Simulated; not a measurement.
**ZrSi+ (sextet): PBE, BLYP, r2SCAN, PBE0, B3LYP, wB97M-V, RPA-PBE over vertical gaps between states, def2-TZVPP**

How well do these functionals follow the top wave-function level for ZrSi+ (sextet) over vertical gaps between states?

Computed with an electronic-structure code, Gaussian basis. Level: def2-TZVPP, all electrons in the functionals, frozen cores in the correlation of double hybrids and RPA.

Plan: PBE, BLYP, r2SCAN, PBE0, B3LYP, wB97M-V, RPA-PBE, at charge 1, sextet; charge 1, quartet; charge 1, octet (not every functional at every point).

11 further runs of the same task are left out: 7 for a known fault of the program, 1 that didn't finish, 3 set aside as unsound or not needed.

## Step 1: The geometry

The geometry is a PBE0/def2-TZVP stationary point (not a proven minimum). No spin-orbit coupling is included. Elements past krypton take def2 core potentials.

2 atoms, charge 1, spin multiplicity 6.

Atoms are counted from 1 here; the program's logs count them from 0.

Bond lengths: Zr1–Si2 2.522 Å.

No dispersion term is added; wB97M-V holds VV10 nonlocal correlation. B3LYP takes the VWN-RPA correlation.

The geometry shown and the zero of energy belong to the point charge 1, sextet. The yardstick, UCCSD(T), and other wave-function levels (R restricted, U unrestricted, valence and pair active spaces) come from earlier runs.

## Step 2: PBE, charge 1, sextet

The input, in.yaml:

```yaml
crystal:
  periodic: [false, false, false]
  atoms:
    - {symbol: Zr, position_ang: [0.000000, 0.000000, 0.000000]}
    - {symbol: Si, position_ang: [0.000000, 0.000000, 2.521600]}
basis:
  gaussian: {orbitals: def2-TZVPP}
total_charge: 1
magnetization: {spin_polarized: true, initial_magnetization: 5}
hamiltonian: {xc: {name: PBE}}
output: {orbitals: {seedname: orbitals}}
```

The run is started by

```console
$ dft run in.yaml --threads 2 --pin off --events-out ev --progress --plain --max-ram 24576MiB --backend cuda --devices 0, --max-vram 18GiB
```

Output:

```text
Functional definition: PBE
  name "PBE"
  cite "Perdew, Burke & Ernzerhof, Phys. Rev. Lett. 77, 3865 (1996) doi:10.1103/PhysRevLett.77.3865"
  parent pbe
  parameter kappa = 0.804
  parameter beta = 0.06672455060314922
  exchange = pbe_x(kappa = kappa, mu = beta*pi^2/3)
  correlation = pbe_c(beta = beta)
600 factors; their error is unknown
mean field evaluation 1: about -9137.7299 eV, gradient 2.7e1 eV
mean field evaluation 2: about -9120.7365 eV, gradient 4.9e1 eV
mean field evaluation 4: about -9142.2904 eV, gradient 8.8e0 eV
mean field evaluation 8: about -9142.9000 eV, gradient 6.2e-2 eV
mean field evaluation 16: about -9142.9000 eV, gradient 8.7e-6 eV
mean field evaluation 32: about -9141.8771 eV, gradient 2.6e-6 eV
mean field evaluation 64: about -9141.9646 eV, gradient 7.9e-1 eV
mean field evaluation 96: about -9141.7907 eV, gradient 2.7e-1 eV
mean field -9142.89999654 eV, -335.9953775926 hartree, gradient 9.8e-6 eV, S^2 8.751024; 8 other end points of the search recorded, 0 dependent functions left out
reference -9142.90003830 eV, -335.9953791272 hartree; 15, 10 occupied and 83, 88 virtual orbitals, 600 factors
Total energy: -9142.90003830 eV, -335.9953791272 hartree
```

It took 25 s on 1 × H100 (card shared with other runs) with 2 threads of AMD EPYC 7R13, shared host; peak host memory 0.78 GiB.

From the report: ⟨S²⟩ of the determinant 8.751 (pure sextet: 8.75).

## Step 3: PBE, charge 1, quartet

in.yaml, as its differences from that of step 2:

```diff
@@ -8,3 +8,3 @@
 total_charge: 1
-magnetization: {spin_polarized: true, initial_magnetization: 5}
+magnetization: {spin_polarized: true, initial_magnetization: 3}
 hamiltonian: {xc: {name: PBE}}
```

The command is unchanged.

Output, cut to the lines that bear on the results:

```text
Functional definition: PBE
  name "PBE"
  cite "Perdew, Burke & Ernzerhof, Phys. Rev. Lett. 77, 3865 (1996) doi:10.1103/PhysRevLett.77.3865"
  parent pbe
[...]
600 factors; their error is unknown
[...]
mean field -9142.99659615 eV, -335.9989275629 hartree, gradient 4.6e-6 eV, S^2 3.809648; 4 other end points of the search recorded, 0 dependent functions left out
reference -9142.99663151 eV, -335.9989288624 hartree; 14, 11 occupied and 84, 87 virtual orbitals, 600 factors
Total energy: -9142.99663151 eV, -335.9989288624 hartree
```

Run time: 15 s. Hardware: 1 × H100 (card shared with other runs) with 2 threads of AMD EPYC 7R13, shared host; peak host memory 0.8 GiB.

From the report: ⟨S²⟩ of the determinant 3.810 (pure quartet: 3.75).

From charge 1, sextet: -2.2 kcal/mol.

## Step 4: PBE, charge 1, octet

in.yaml, as its differences from that of step 3:

```diff
@@ -8,3 +8,3 @@
 total_charge: 1
-magnetization: {spin_polarized: true, initial_magnetization: 3}
+magnetization: {spin_polarized: true, initial_magnetization: 7}
 hamiltonian: {xc: {name: PBE}}
```

The command is unchanged.

Output, cut to the lines that bear on the results:

```text
Functional definition: PBE
  name "PBE"
  cite "Perdew, Burke & Ernzerhof, Phys. Rev. Lett. 77, 3865 (1996) doi:10.1103/PhysRevLett.77.3865"
  parent pbe
[...]
600 factors; their error is unknown
[...]
mean field -9136.17788235 eV, -335.7483444527 hartree, gradient 6.0e-6 eV, S^2 15.750699; 20 other end points of the search recorded, 0 dependent functions left out
reference -9136.17792459 eV, -335.7483460048 hartree; 16, 9 occupied and 82, 89 virtual orbitals, 600 factors
Total energy: -9136.17792459 eV, -335.7483460048 hartree
```

Run time: 30 s. Hardware: 1 × H100 (card shared with other runs) with 2 threads of AMD EPYC 7R13, shared host; peak host memory 0.79 GiB.

From the report: ⟨S²⟩ of the determinant 15.751 (pure octet: 15.75).

From charge 1, sextet: +155.0 kcal/mol.

## Step 5: BLYP, charge 1, sextet

The input, in.yaml:

```yaml
crystal:
  periodic: [false, false, false]
  atoms:
    - {symbol: Zr, position_ang: [0.000000, 0.000000, 0.000000]}
    - {symbol: Si, position_ang: [0.000000, 0.000000, 2.521600]}
basis:
  gaussian: {orbitals: def2-TZVPP}
total_charge: 1
magnetization: {spin_polarized: true, initial_magnetization: 5}
hamiltonian: {xc: {name: BLYP}}
```

Launched as before.

Output, cut to the lines that bear on the results:

```text
Functional definition: BLYP
  name "BLYP"
  cite "Becke, Phys. Rev. A 38, 3098 (1988) doi:10.1103/PhysRevA.38.3098"
  cite "Lee, Yang & Parr, Phys. Rev. B 37, 785 (1988) doi:10.1103/PhysRevB.37.785"
[...]
600 factors; their error is unknown
[...]
mean field -9145.84186783 eV, -336.1034893684 hartree, gradient 1.7e-5 eV, S^2 8.750715; 8 other end points of the search recorded, 0 dependent functions left out
reference -9145.84212225 eV, -336.1034987183 hartree; 15, 10 occupied and 83, 88 virtual orbitals, 600 factors
Total energy: -9145.84212225 eV, -336.1034987183 hartree
```

Wall time 24 s (1 × H100 (card shared with other runs) with 2 threads of AMD EPYC 7R13, shared host); peak host memory 0.78 GiB.

From the report: ⟨S²⟩ of the determinant 8.751 (pure sextet: 8.75).

## Step 6: BLYP, charge 1, quartet

in.yaml, as its differences from that of step 5:

```diff
@@ -8,3 +8,3 @@
 total_charge: 1
-magnetization: {spin_polarized: true, initial_magnetization: 5}
+magnetization: {spin_polarized: true, initial_magnetization: 3}
 hamiltonian: {xc: {name: BLYP}}
```

The command is unchanged.

Output, cut to the lines that bear on the results:

```text
Functional definition: BLYP
  name "BLYP"
  cite "Becke, Phys. Rev. A 38, 3098 (1988) doi:10.1103/PhysRevA.38.3098"
  cite "Lee, Yang & Parr, Phys. Rev. B 37, 785 (1988) doi:10.1103/PhysRevB.37.785"
[...]
600 factors; their error is unknown
[...]
mean field -9146.09801476 eV, -336.1129025945 hartree, gradient 4.1e-6 eV, S^2 3.774884; 6 other end points of the search recorded, 0 dependent functions left out
reference -9146.09826917 eV, -336.1129119439 hartree; 14, 11 occupied and 84, 87 virtual orbitals, 600 factors
Total energy: -9146.09826917 eV, -336.1129119439 hartree
```

Run time: 6 s. Hardware: 1 × H100 (card shared with other runs) with 2 threads of AMD EPYC 7R13, shared host; peak host memory 0.8 GiB.

From the report: ⟨S²⟩ of the determinant 3.775 (pure quartet: 3.75).

From charge 1, sextet: -5.9 kcal/mol.

## Step 7: r2SCAN, charge 1, sextet

in.yaml, as its differences from that of step 6:

```diff
@@ -8,3 +8,3 @@
 total_charge: 1
-magnetization: {spin_polarized: true, initial_magnetization: 3}
-hamiltonian: {xc: {name: BLYP}}
+magnetization: {spin_polarized: true, initial_magnetization: 5}
+hamiltonian: {xc: {name: r2SCAN}}
```

Same command.

Output, cut to the lines that bear on the results:

```text
Functional definition: r2SCAN
  name "r2SCAN"
  cite "Furness, Kaplan, Ning, Perdew & Sun, J. Phys. Chem. Lett. 11, 8208 (2020) doi:10.1021/acs.jpclett.0c02405"
  cite "Furness, Kaplan, Ning, Perdew & Sun, J. Phys. Chem. Lett. 11, 9248 (2020) doi:10.1021/acs.jpclett.0c03077"
  parent r2scan
[...]
600 factors; their error is unknown
[...]
mean field -9146.53098934 eV, -336.1288141169 hartree, gradient 3.6e-6 eV, S^2 8.752742; 12 other end points of the search recorded, 0 dependent functions left out
reference -9146.53100528 eV, -336.1288147026 hartree; 15, 10 occupied and 83, 88 virtual orbitals, 600 factors
Total energy: -9146.53100528 eV, -336.1288147026 hartree
```

Wall time 37 s (1 × H100 (card shared with other runs) with 2 threads of AMD EPYC 7R13, shared host); peak host memory 0.83 GiB.

From the report: ⟨S²⟩ of the determinant 8.753 (pure sextet: 8.75).

## Step 8: r2SCAN, charge 1, quartet

in.yaml, as its differences from that of step 7:

```diff
@@ -8,3 +8,3 @@
 total_charge: 1
-magnetization: {spin_polarized: true, initial_magnetization: 5}
+magnetization: {spin_polarized: true, initial_magnetization: 3}
 hamiltonian: {xc: {name: r2SCAN}}
```

Same command.

Output, cut to the lines that bear on the results:

```text
Functional definition: r2SCAN
  name "r2SCAN"
  cite "Furness, Kaplan, Ning, Perdew & Sun, J. Phys. Chem. Lett. 11, 8208 (2020) doi:10.1021/acs.jpclett.0c02405"
  cite "Furness, Kaplan, Ning, Perdew & Sun, J. Phys. Chem. Lett. 11, 9248 (2020) doi:10.1021/acs.jpclett.0c03077"
  parent r2scan
[...]
600 factors; their error is unknown
[...]
mean field -9146.39543129 eV, -336.1238324504 hartree, gradient 7.2e-6 eV, S^2 3.934939; 4 other end points of the search recorded, 0 dependent functions left out
reference -9146.39544541 eV, -336.1238329692 hartree; 14, 11 occupied and 84, 87 virtual orbitals, 600 factors
Total energy: -9146.39544541 eV, -336.1238329692 hartree
```

Run time: 10 s. Hardware: 1 × H100 (card shared with other runs) with 2 threads of AMD EPYC 7R13, shared host; peak host memory 0.82 GiB.

From the report: ⟨S²⟩ of the determinant 3.935 (pure quartet: 3.75).

From charge 1, sextet: +3.1 kcal/mol.

## Step 9: r2SCAN, charge 1, octet

in.yaml, as its differences from that of step 8:

```diff
@@ -8,3 +8,4 @@
 total_charge: 1
-magnetization: {spin_polarized: true, initial_magnetization: 3}
+magnetization: {spin_polarized: true, initial_magnetization: 7}
 hamiltonian: {xc: {name: r2SCAN}}
+output: {forces: true}
```

Launched as before.

Output, cut to the lines that bear on the results:

```text
Functional definition: r2SCAN
  name "r2SCAN"
  cite "Furness, Kaplan, Ning, Perdew & Sun, J. Phys. Chem. Lett. 11, 8208 (2020) doi:10.1021/acs.jpclett.0c02405"
  cite "Furness, Kaplan, Ning, Perdew & Sun, J. Phys. Chem. Lett. 11, 9248 (2020) doi:10.1021/acs.jpclett.0c03077"
  parent r2scan
[...]
600 factors; their error is unknown
[...]
mean field -9140.57969223 eV, -335.9101079821 hartree, gradient 2.1e-6 eV, S^2 15.751809; 18 other end points of the search recorded, 0 dependent functions left out
[...]
reference -9140.57970822 eV, -335.9101085697 hartree; 16, 9 occupied and 82, 89 virtual orbitals, 600 factors
Total energy: -9140.57970822 eV, -335.9101085697 hartree
Atom 0 at     0.000000     0.000000     0.000000 Å, force     0.000000    -0.000000    -2.098764 eV/Å
Atom 1 at     0.000000     0.000000     2.521600 Å, force    -0.000000     0.000000     2.098764 eV/Å
Dipole moment:     0.000124    -0.000142     0.200024 e Å
```

Wall time 33 s (1 × H100 (card shared with other runs) with 2 threads of AMD EPYC 7R13, shared host); peak host memory 0.82 GiB.

From the report: ⟨S²⟩ of the determinant 15.752 (pure octet: 15.75).

From charge 1, sextet: +137.2 kcal/mol.

## Step 10: PBE0, charge 1, sextet

in.yaml, as its differences from that of step 9:

```diff
@@ -8,4 +8,4 @@
 total_charge: 1
-magnetization: {spin_polarized: true, initial_magnetization: 7}
-hamiltonian: {xc: {name: r2SCAN}}
-output: {forces: true}
+magnetization: {spin_polarized: true, initial_magnetization: 5}
+hamiltonian: {xc: {name: PBE0}}
+output: {orbitals: {seedname: orbitals}}
```

Launched as before.

Output:

```text
Functional definition: PBE0
  name "PBE0"
  cite "Adamo & Barone, J. Chem. Phys. 110, 6158 (1999) doi:10.1063/1.478522"
  cite "Perdew, Burke & Ernzerhof, Phys. Rev. Lett. 77, 3865 (1996) doi:10.1103/PhysRevLett.77.3865"
  parent pbe
  parameter a = 0.25
  parameter kappa = 0.804
  parameter beta = 0.06672455060314922
  exchange = (1 - a)*pbe_x(kappa = kappa, mu = beta*pi^2/3) + a*exact_x
  correlation = pbe_c(beta = beta)
681 factors; their error is unknown
mean field evaluation 1: about -9140.9919 eV, gradient 1.9e1 eV
mean field evaluation 2: about -9141.0054 eV, gradient 1.9e1 eV
mean field evaluation 4: about -9142.9390 eV, gradient 1.6e0 eV
mean field evaluation 8: about -9142.9612 eV, gradient 5.6e-2 eV
mean field evaluation 16: about -9142.9963 eV, gradient 1.1e-4 eV
mean field -9142.99626715 eV, -335.9989154723 hartree, gradient 2.0e-5 eV, S^2 8.752055; 2 other end points of the search recorded, 0 dependent functions left out
reference -9142.99629801 eV, -335.9989166065 hartree; 15, 10 occupied and 83, 88 virtual orbitals, 681 factors
Total energy: -9142.99629801 eV, -335.9989166065 hartree
```

Run time: 8.5 s. Hardware: 1 × H100 (card shared with other runs) with 2 threads of AMD EPYC 7R13, shared host; peak host memory 0.8 GiB.

From the report: ⟨S²⟩ of the determinant 8.752 (pure sextet: 8.75).

## Step 11: PBE0, charge 1, quartet

in.yaml, as its differences from that of step 10:

```diff
@@ -8,3 +8,3 @@
 total_charge: 1
-magnetization: {spin_polarized: true, initial_magnetization: 5}
+magnetization: {spin_polarized: true, initial_magnetization: 3}
 hamiltonian: {xc: {name: PBE0}}
```

The command is unchanged.

Output:

```text
Functional definition: PBE0
  name "PBE0"
  cite "Adamo & Barone, J. Chem. Phys. 110, 6158 (1999) doi:10.1063/1.478522"
  cite "Perdew, Burke & Ernzerhof, Phys. Rev. Lett. 77, 3865 (1996) doi:10.1103/PhysRevLett.77.3865"
  parent pbe
  parameter a = 0.25
  parameter kappa = 0.804
  parameter beta = 0.06672455060314922
  exchange = (1 - a)*pbe_x(kappa = kappa, mu = beta*pi^2/3) + a*exact_x
  correlation = pbe_c(beta = beta)
681 factors; their error is unknown
mean field evaluation 1: about -9139.0605 eV, gradient 2.3e1 eV
mean field evaluation 2: about -9121.9601 eV, gradient 4.8e1 eV
mean field evaluation 4: about -9142.5274 eV, gradient 3.6e0 eV
mean field evaluation 8: about -9142.6338 eV, gradient 8.0e-2 eV
mean field evaluation 16: about -9142.6712 eV, gradient 3.5e-2 eV
mean field evaluation 32: about -9142.8871 eV, gradient 4.2e-1 eV
mean field -9142.95716008 eV, -335.9974783140 hartree, gradient 4.6e-6 eV, S^2 3.791497; 2 other end points of the search recorded, 0 dependent functions left out
reference -9142.95718661 eV, -335.9974792889 hartree; 14, 11 occupied and 84, 87 virtual orbitals, 681 factors
Total energy: -9142.95718661 eV, -335.9974792889 hartree
```

Wall time 4.3 s (1 × H100 (card shared with other runs) with 2 threads of AMD EPYC 7R13, shared host); peak host memory 0.8 GiB.

From the report: ⟨S²⟩ of the determinant 3.791 (pure quartet: 3.75).

From charge 1, sextet: +0.9 kcal/mol.

## Step 12: PBE0, charge 1, octet

in.yaml, as its differences from that of step 11:

```diff
@@ -8,4 +8,4 @@
 total_charge: 1
-magnetization: {spin_polarized: true, initial_magnetization: 3}
+magnetization: {spin_polarized: true, initial_magnetization: 7}
 hamiltonian: {xc: {name: PBE0}}
-output: {orbitals: {seedname: orbitals}}
+output: {forces: true, orbitals: {seedname: orbitals}}
```

Launched as before.

Output, cut to the lines that bear on the results:

```text
Functional definition: PBE0
  name "PBE0"
  cite "Adamo & Barone, J. Chem. Phys. 110, 6158 (1999) doi:10.1063/1.478522"
  cite "Perdew, Burke & Ernzerhof, Phys. Rev. Lett. 77, 3865 (1996) doi:10.1103/PhysRevLett.77.3865"
  parent pbe
[...]
681 factors; their error is unknown
[...]
mean field -9136.59859003 eV, -335.7638051747 hartree, gradient 3.6e-6 eV, S^2 15.751297; 8 other end points of the search recorded, 0 dependent functions left out
[...]
reference -9136.59862175 eV, -335.7638063405 hartree; 16, 9 occupied and 82, 89 virtual orbitals, 681 factors
Total energy: -9136.59862175 eV, -335.7638063405 hartree
Atom 0 at     0.000000     0.000000     0.000000 Å, force     0.000000    -0.000000    -2.143179 eV/Å
Atom 1 at     0.000000     0.000000     2.521600 Å, force    -0.000000     0.000000     2.143179 eV/Å
Dipole moment:     0.000000    -0.000000     0.160244 e Å
```

Run time: 16 s. Hardware: 1 × H100 (card shared with other runs) with 2 threads of AMD EPYC 7R13, shared host; peak host memory 0.8 GiB.

From the report: ⟨S²⟩ of the determinant 15.751 (pure octet: 15.75).

From charge 1, sextet: +147.5 kcal/mol.

The fields below are evaluated on a grid from the run's orbitals.

Frontier orbitals at PBE0/def2-TZVPP (alpha spin), with the share of their density that lies nearest to each atom:

```csv
orbital,energy (eV),lies on
HOMO-1,-9.76,Zr1 89 %; Si2 11 %
HOMO,-9.76,Zr1 89 %; Si2 11 %
LUMO,-6.88,Zr1 84 %; Si2 16 %
```

ELF in a plane through or near 2 of the atoms.

Ten even steps from '0' (0.00) to '9' (0.86):
```
0000012332110000000000000000
0000245654210000111111000000
0002577764210011234432100000
0013578764200013456665320000
0013577764100114567776421000
0001356664100125778887642000
0000125776300136776788753100
0000025999741136511158864100
0000037997884245136416875200
0000049950596345089824875200
0000049940596344188824875200
0000027987994245137416875200
0000002579973246421258864100
0000000136753235665688753100
0000000013553224567777642000
0000000013453222345665420000
0000000013443211234444210000
0000000013442110112221100000
0000000012321000000000000000
0000000001110000000000000000
```
The map spans 7.7 Å across and 5.2 Å up, centred on the molecule. Atoms in the plane (x, y in Å): Zr1 (-1.3, 0.0), Si2 (1.3, 0.0).

log10 of the density (e/Å³) in the same plane.

Ten even steps from '0' (-4.0) to '9' (1.7):
```
0011222233222222222221110000
0112233333333333333322211100
0122333444433333333333222100
1122344444444444444443332110
1123344555444444444444332210
1123445555554445555554433211
1123445666655555556555443221
0123456777766555666665544321
0123456787776666678866544321
0123457776776666689976554321
0123457776776666699976554321
0123456777776666678766544321
0123456677776555666665544321
0122345566665555555555443221
0112334555555555555554433211
0112233445554444444444332210
0112233444444444444443332110
0011223334444333333333221100
0001122333333333332222211000
0001112222222222222211110000
```
The map spans 7.7 Å across and 5.2 Å up, centred on the molecule. Atoms in the plane (x, y in Å): Zr1 (-1.3, 0.0), Si2 (1.3, 0.0).

On the surface of density 0.002 e/bohr³ the electrostatic potential runs from 5.12 to 10.18 V.

The spin density lies nearest to Si2 52 %; Zr1 48 %.

## Step 13: B3LYP, charge 1, sextet

The input, in.yaml:

```yaml
crystal:
  periodic: [false, false, false]
  atoms:
    - {symbol: Zr, position_ang: [0.000000, 0.000000, 0.000000]}
    - {symbol: Si, position_ang: [0.000000, 0.000000, 2.521600]}
basis:
  gaussian: {orbitals: def2-TZVPP}
total_charge: 1
magnetization: {spin_polarized: true, initial_magnetization: 5}
hamiltonian: {xc: {name: B3LYP}}
```

The command is unchanged.

Output, cut to the lines that bear on the results:

```text
Functional definition: B3LYP
  name "B3LYP"
  cite "Stephens, Devlin, Chabalowski & Frisch, J. Phys. Chem. 98, 11623 (1994) doi:10.1021/j100096a001"
  cite "Becke, Phys. Rev. A 38, 3098 (1988) doi:10.1103/PhysRevA.38.3098"
  cite "Lee, Yang & Parr, Phys. Rev. B 37, 785 (1988) doi:10.1103/PhysRevB.37.785"
  cite "Vosko, Wilk & Nusair, Can. J. Phys. 58, 1200 (1980) doi:10.1139/p80-159"
[...]
637 factors; their error is unknown
[...]
mean field -9147.31113541 eV, -336.1574839562 hartree, gradient 3.4e-5 eV, S^2 8.751256; 4 other end points of the search recorded, 0 dependent functions left out
reference -9147.31132565 eV, -336.1574909475 hartree; 15, 10 occupied and 83, 88 virtual orbitals, 637 factors
Total energy: -9147.31132565 eV, -336.1574909475 hartree
```

Run time: 8 s. Hardware: 1 × H100 (card shared with other runs) with 2 threads of AMD EPYC 7R13, shared host; peak host memory 0.79 GiB.

From the report: ⟨S²⟩ of the determinant 8.751 (pure sextet: 8.75).

## Step 14: B3LYP, charge 1, quartet

in.yaml, as its differences from that of step 13:

```diff
@@ -8,3 +8,3 @@
 total_charge: 1
-magnetization: {spin_polarized: true, initial_magnetization: 5}
+magnetization: {spin_polarized: true, initial_magnetization: 3}
 hamiltonian: {xc: {name: B3LYP}}
```

The command is unchanged.

Output, cut to the lines that bear on the results:

```text
Functional definition: B3LYP
  name "B3LYP"
  cite "Stephens, Devlin, Chabalowski & Frisch, J. Phys. Chem. 98, 11623 (1994) doi:10.1021/j100096a001"
  cite "Becke, Phys. Rev. A 38, 3098 (1988) doi:10.1103/PhysRevA.38.3098"
  cite "Lee, Yang & Parr, Phys. Rev. B 37, 785 (1988) doi:10.1103/PhysRevB.37.785"
  cite "Vosko, Wilk & Nusair, Can. J. Phys. 58, 1200 (1980) doi:10.1139/p80-159"
[...]
637 factors; their error is unknown
[...]
mean field -9147.46085081 eV, -336.1629858956 hartree, gradient 2.3e-6 eV, S^2 3.762686; 3 other end points of the search recorded, 0 dependent functions left out
reference -9147.46104137 eV, -336.1629928986 hartree; 14, 11 occupied and 84, 87 virtual orbitals, 637 factors
Total energy: -9147.46104137 eV, -336.1629928986 hartree
```

It took 3.8 s on 1 × H100 (card shared with other runs) with 2 threads of AMD EPYC 7R13, shared host; peak host memory 0.8 GiB.

From the report: ⟨S²⟩ of the determinant 3.763 (pure quartet: 3.75).

From charge 1, sextet: -3.5 kcal/mol.

[end of part 1 of 2]
